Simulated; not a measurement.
# C5H6ClF3O4Ti: one molecule under many settings, part 2 of 2

Gaussian basis; the settings change from run to run.

### Step 9. rPW86-PBE/aug-pcseg-2

Options: charge +1, multiplicity 2, atoms shaken by 0.15 Å, D3(BJ) dispersion, high accuracy.

File in.yaml:

```yaml
crystal:
  periodic: [false, false, false]
  atoms:
    - {symbol: C, position_ang: [-1.976280, -1.110433, 1.850526]}
    - {symbol: C, position_ang: [-0.869568, -0.313823, 0.937668]}
    - {symbol: C, position_ang: [-1.361329, 0.437975, 0.156691]}
    - {symbol: C, position_ang: [-0.550632, 0.879795, -0.591789]}
    - {symbol: C, position_ang: [-0.736409, 2.397360, -1.424393]}
    - {symbol: F, position_ang: [-2.074316, 2.929939, -1.735602]}
    - {symbol: F, position_ang: [-0.754521, 2.103379, -2.562410]}
    - {symbol: F, position_ang: [-0.067958, 3.215905, -1.275214]}
    - {symbol: O, position_ang: [0.653418, 0.497894, -0.948996]}
    - {symbol: Ti, position_ang: [1.827052, -0.659255, 0.230128]}
    - {symbol: O, position_ang: [2.411709, -2.318190, -0.353645]}
    - {symbol: O, position_ang: [3.227398, -0.014118, -1.131454]}
    - {symbol: Cl, position_ang: [2.999781, -0.248333, 1.684683]}
    - {symbol: O, position_ang: [0.100536, -1.244582, 0.749612]}
    - {symbol: H, position_ang: [-2.597738, -0.586926, 1.746726]}
    - {symbol: H, position_ang: [-1.877554, -2.389756, 1.768563]}
    - {symbol: H, position_ang: [-1.475235, -1.086811, 2.939544]}
    - {symbol: H, position_ang: [-2.406683, 0.568564, 0.387199]}
    - {symbol: H, position_ang: [1.342795, -3.276654, -0.056177]}
    - {symbol: H, position_ang: [3.140702, 0.590619, -2.195322]}
basis:
  gaussian: {orbitals: aug-pcseg-2}
total_charge: 1
magnetization: {spin_polarized: true, initial_magnetization: 1}
hamiltonian: {xc: {name: rPW86-PBE}, dispersion: d3bj}
accuracy: high
output: {forces: true}
```

On the command line:

```
> dft run in.yaml --threads 11 --pin off --events-out ev --progress --plain --max-ram 110592MiB --backend cuda --devices 0, --max-vram 75GiB
```

Output (excerpt; [...] marks lines left out):

```text
Functional definition: rPW86-PBE
  name "rPW86-PBE"
  cite "Murray, Lee & Langreth, J. Chem. Theory Comput. 5, 2754 (2009) doi:10.1021/ct900365q"
  cite "Perdew, Burke & Ernzerhof, Phys. Rev. Lett. 77, 3865 (1996) doi:10.1103/PhysRevLett.77.3865"
  parent pbe
[...]
12583 factors; integrals over basis functions are off by at most 3.4e-8 eV
[...]
mean field -57314.34171149 eV, -2106.2632088413 hartree, gradient 3.5e-8 eV, S^2 0.759000; 8 other end points of the search recorded, 2 dependent functions left out
[...]
reference -57314.34174093 eV, -2106.2632099231 hartree; 67, 66 occupied and 752, 753 virtual orbitals, 12583 factors
Total energy: -57314.97065647 eV, -2106.2863221428 hartree
Atom 0 at    -1.976280    -1.110433     1.850526 Å, force    20.110769   -14.142936     5.220039 eV/Å
Atom 1 at    -0.869568    -0.313823     0.937668 Å, force     2.181493   -17.529721    10.389925 eV/Å
[...]
Atom 10 at     2.411709    -2.318190    -0.353645 Å, force    -3.737140    -3.286196     1.262804 eV/Å
Atom 11 at     3.227398    -0.014118    -1.131454 Å, force    -0.414352     2.173514    -4.231776 eV/Å
Atom 12 at     2.999781    -0.248333     1.684683 Å, force     4.694573     2.132828     6.808304 eV/Å
Atom 13 at     0.100536    -1.244582     0.749612 Å, force     0.309970     2.320651     0.999699 eV/Å
Atom 14 at    -2.597738    -0.586926     1.746726 Å, force   -17.125660    11.833680    -1.917528 eV/Å
Atom 15 at    -1.877554    -2.389756     1.768563 Å, force    -0.907429     3.888034    -0.631687 eV/Å
Atom 16 at    -1.475235    -1.086811     2.939544 Å, force    -1.515842     0.376179    -1.760445 eV/Å
Atom 17 at    -2.406683     0.568564     0.387199 Å, force    -0.344096     1.623049    -0.925186 eV/Å
Atom 18 at     1.342795    -3.276654    -0.056177 Å, force     3.677595     3.301894    -1.196648 eV/Å
Atom 19 at     3.140702     0.590619    -2.195322 Å, force     0.134768    -2.484186     4.451891 eV/Å
Dipole moment:    -0.261369    -0.584978     0.596927 e Å
```

Run time: 48 s. Hardware: 1 × H100 with 11 threads of AMD EPYC 7R13, shared host; peak host memory 4.4 GiB.

Largest force 26.238 eV/Å, ⟨S²⟩ 0.759.

### Step 10. RPA/aug-pcseg-2

This run has density fitting with def2-universal-jkfit, relativity set to none.

File in.yaml:

```yaml
crystal:
  periodic: [false, false, false]
  atoms:
    - {symbol: C, position_ang: [-1.870156, -1.267936, 1.853768]}
    - {symbol: C, position_ang: [-0.898114, -0.638289, 0.913366]}
    - {symbol: C, position_ang: [-1.249786, 0.517026, 0.188227]}
    - {symbol: C, position_ang: [-0.344970, 1.077108, -0.677893]}
    - {symbol: C, position_ang: [-0.737913, 2.305928, -1.503821]}
    - {symbol: F, position_ang: [-1.977135, 2.719662, -1.239151]}
    - {symbol: F, position_ang: [-0.667823, 2.022402, -2.804150]}
    - {symbol: F, position_ang: [0.094943, 3.314108, -1.254267]}
    - {symbol: O, position_ang: [0.839783, 0.689919, -0.905058]}
    - {symbol: Ti, position_ang: [2.014480, -0.751913, -0.129547]}
    - {symbol: O, position_ang: [2.116515, -2.514682, -0.422644]}
    - {symbol: O, position_ang: [3.189357, -0.207565, -1.349123]}
    - {symbol: Cl, position_ang: [2.918325, -0.148412, 1.805405]}
    - {symbol: O, position_ang: [0.226831, -1.184896, 0.802925]}
    - {symbol: H, position_ang: [-2.830679, -0.756455, 1.861943]}
    - {symbol: H, position_ang: [-2.012453, -2.315045, 1.577394]}
    - {symbol: H, position_ang: [-1.440956, -1.256724, 2.858883]}
    - {symbol: H, position_ang: [-2.230789, 0.950374, 0.299518]}
    - {symbol: H, position_ang: [1.575567, -3.131821, 0.078029]}
    - {symbol: H, position_ang: [3.193072, 0.586612, -1.887504]}
basis:
  gaussian: {orbitals: aug-pcseg-2, fitting: {mean_field: def2-universal-jkfit}}
hamiltonian: {xc: {name: HF}, pseudopotentials: {relativity: none}}
correlation: {method: rpa}
```

The command is unchanged.

Output:

```text
Functional definition: HF
  name "HF"
  cite "Fock, Z. Phys. 61, 126 (1930) doi:10.1007/BF01340294"
  parent pbe
  exchange = exact_x
  correlation = 0
1414 factors; integrals over basis functions are off by at most 1.0e0 eV
mean field evaluation 1: about -57103.1393 eV, gradient 9.1e1 eV
mean field evaluation 2: about -57106.1012 eV, gradient 8.9e1 eV
mean field evaluation 4: about -57118.5404 eV, gradient 5.2e0 eV
mean field evaluation 8: about -57118.6111 eV, gradient 4.8e-4 eV
mean field -57118.61114865 eV, -2099.0702433276 hartree, gradient 1.0e-6 eV, S^2 0.000000; 0 other end points of the search recorded, 1 dependent functions left out
22 core orbitals not correlated: weight in the atoms' cores, before any rotation towards them, 1.000 or more for the frozen orbitals, at most 0.000 for the correlated occupied ones
reference -57118.61114865 eV, -2099.0702433276 hartree; 45, 45 occupied and 753, 753 virtual orbitals, 1414 factors
Total energy: -57213.22651263 eV, -2102.5472938212 hartree
```

Wall time 3.4 s (1 × H100 with 11 threads of AMD EPYC 7R13, shared host); peak host memory 4.4 GiB.

### Step 11. The runs in one table

```
                level  charge  multiplicity  geometry  functions  energy (eV)   time
      r2SCANh/pcseg-2       1             2   relaxed        534   -57253.627   11 s
         HSE06/6-31G*       0             1   relaxed        247   -57230.817  4.9 s
      RPA/aug-cc-pVDZ       0             1    scaled        416   -57182.762    6 s
       RPA/def2-TZVPD      -1             2    shaken        613   -57226.924  9.5 s
    B2PLYP/def2-TZVPD       0             1   relaxed        613   -57253.928    5 s
   wB97M-V/cc-pVTZ-DK       0             1   relaxed        546   -57438.510  5.5 s
   B97M-V/def2-mTZVPP       0             1   relaxed        353   -57261.162  2.9 s
rPW86-PBE/aug-pcseg-2       1             2    shaken        821   -57314.971   48 s
      RPA/aug-pcseg-2       0             1   relaxed        821   -57213.227  3.4 s
```

### Step 12. Summary of results

What follows sums up all 2 parts.

```
                                         quantity                        value
                                             runs                            9
                                         quickest    B97M-V/def2-mTZVPP, 2.9 s
                                          slowest  rPW86-PBE/aug-pcseg-2, 48 s
spread of total energies, same state and geometry                     225.3 eV
                  dipole, same state and geometry               4.85 to 5.34 D
```

Run time spans a factor of 16, from B97M-V/def2-mTZVPP to rPW86-PBE/aug-pcseg-2. The jobs differ in tasks and options as well as level. Total energies at one charge and spin differ by 225 eV between levels, so only differences within one level mean anything. Some of these runs are scalar-relativistic and others not, which shifts the totals of all-electron atoms past neon by eV; core potentials, where a basis has them, take the core out of the total altogether. At the PBE0-D4/def2-TZVP geometry and in the same state, runs without warnings or point charges leave forces up to 0.67 eV/Å (HSE06/6-31G*). At that geometry and state the dipole changes by 10 % between the lowest and highest value.
